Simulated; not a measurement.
**Ti5Si: substituted relatives**

One table from this session's results is given with a row withheld; the runs are named, their logs left out.

Program: an electronic-structure code. Level of theory: DFT PBE, scalar-relativistic, plane waves, PAW. These are calculated values, not measurements.

1 further run of the same task is left out (set aside as unsound or not needed). Runs told in other sessions of the task aren't counted.

**The starting structure**

It takes space group R32 (No. 155, trigonal). The conventional cell has a = 5.048 Å, b = 5.048 Å, c = 13.315 Å, α = 90.00°, β = 90.00°, γ = 120.00°. Ti (site symmetry 3) has 9 Ti at 2.84 to 2.94 Å and 3 Si at 2.92 Å in its first shell of neighbours. Around Ti (site symmetry 2) lie 8 Ti at 2.68 to 2.88 Å and 2 Si at 2.71 Å. Around Si (site symmetry 32) lie 12 Ti at 2.71 to 2.92 Å.

Structure file:

```
CELL_PARAMETERS angstrom
2.52425 1.45737 4.43836
-2.52425 1.45737 4.43836
0.00000 -2.91475 4.43836
ATOMIC_POSITIONS crystal
Ti 0.15136 0.15136 0.15136
Ti 0.60456 0.39544 0.00000
Ti 0.00000 0.60456 0.39544
Ti 0.84864 0.84864 0.84864
Ti 0.39544 0.00000 0.60456
Si 0.50000 0.50000 0.50000
```

It goes back to an entry of the Materials Project, which need not be the stable form.

It is the result of an earlier relaxation at this level (volume 16.33 Å³/atom; gap on the mesh: none (metal)).

The first run:

input.yaml

```yaml
crystal:
  lattice:
    - [2.3901119172, 1.3799317588, 4.2025126861]
    - [-2.3901119172, 1.3799317588, 4.2025126861]
    - [0.0, -2.7598635176, 4.2025126861]
  atoms:
    - { symbol: Ru, position: [0.1513621526, 0.1513621526, 0.1513621526] }
    - { symbol: Ru, position: [0.6045557544, 0.3954442456, 0.0] }
    - { symbol: Ru, position: [0.0, 0.6045557544, 0.3954442456] }
    - { symbol: Ru, position: [0.8486378474, 0.8486378474, 0.8486378474] }
    - { symbol: Ru, position: [0.3954442456, 0.0, 0.6045557544] }
    - { symbol: Si, position: [0.5, 0.5, 0.5] }
basis:
  ecutwfc: 420
kpoints:
  mp_grid: { grid: [6, 6, 6] }
hamiltonian:
  xc: pbe
scf:
  occupations: { method: gaussian, width: 0.1 }
output:
  forces: true
  stress: true
  eigenvalues: true
```

The run is started by

```sh
$ dft run input.yaml --threads 1 --pin off --max-ram 2560MiB --backend cpu --events-out ev --progress --plain --runs-dir out
```

Steps of the session up to this table: A first look at the start (SiRu5); Coarse relaxation (SiRu5); Full relaxation (SiRu5); Probe: one point at the start (Ti5Al); Relaxing cell and atoms (Ti5Al).

One table of the session follows, with a row left open; its other results are not shown here.

It belongs to the step «The crystals compared». Lengths are those of the vectors of the cell that was run:

```
   swap  volume (Å³/atom)  a (Å)  b (Å)  c (Å)  ΔH_f (eV/atom)
   none             16.33  5.310  5.310  5.310          -0.295
Si → Sn                 ?      ?      ?      ?               ?
Si → Pb             18.48  5.618  5.618  5.618           0.014
Ti → Ru             13.54  5.051  5.051  5.051          -0.119
Si → Al             17.06  5.455  5.455  5.455          -0.162
```

Q: Estimate the row for Si → Sn from the others.

**Answer.** volume (Å³/atom): 18.02; a (Å): 5.564; b (Å): 5.564; c (Å): 5.564; ΔH_f (eV/atom): -0.159. In the column «volume (Å³/atom)» it lies between Si → Al (17.06) and Si → Pb (18.48).

Lengths are those of the computed cell. ΔH_f is taken against the elements in their standard states, computed with the same functional; temperature and zero-point motion are left out. Rows of earlier swaps come from the sessions before.

Wall-clock times with 6 atoms in the input: PBE single point (2 runs), 10 to 11 s each; PBE cell relaxation (6 runs), 73 s to 9.9 min each. They ran on one thread of AMD EPYC 9R45 (Zen 5) or Intel Xeon Platinum 8375C (Ice Lake). The times give a sense of scale, and aren't a controlled comparison. The hosts were shared with other jobs. The program was a development build.
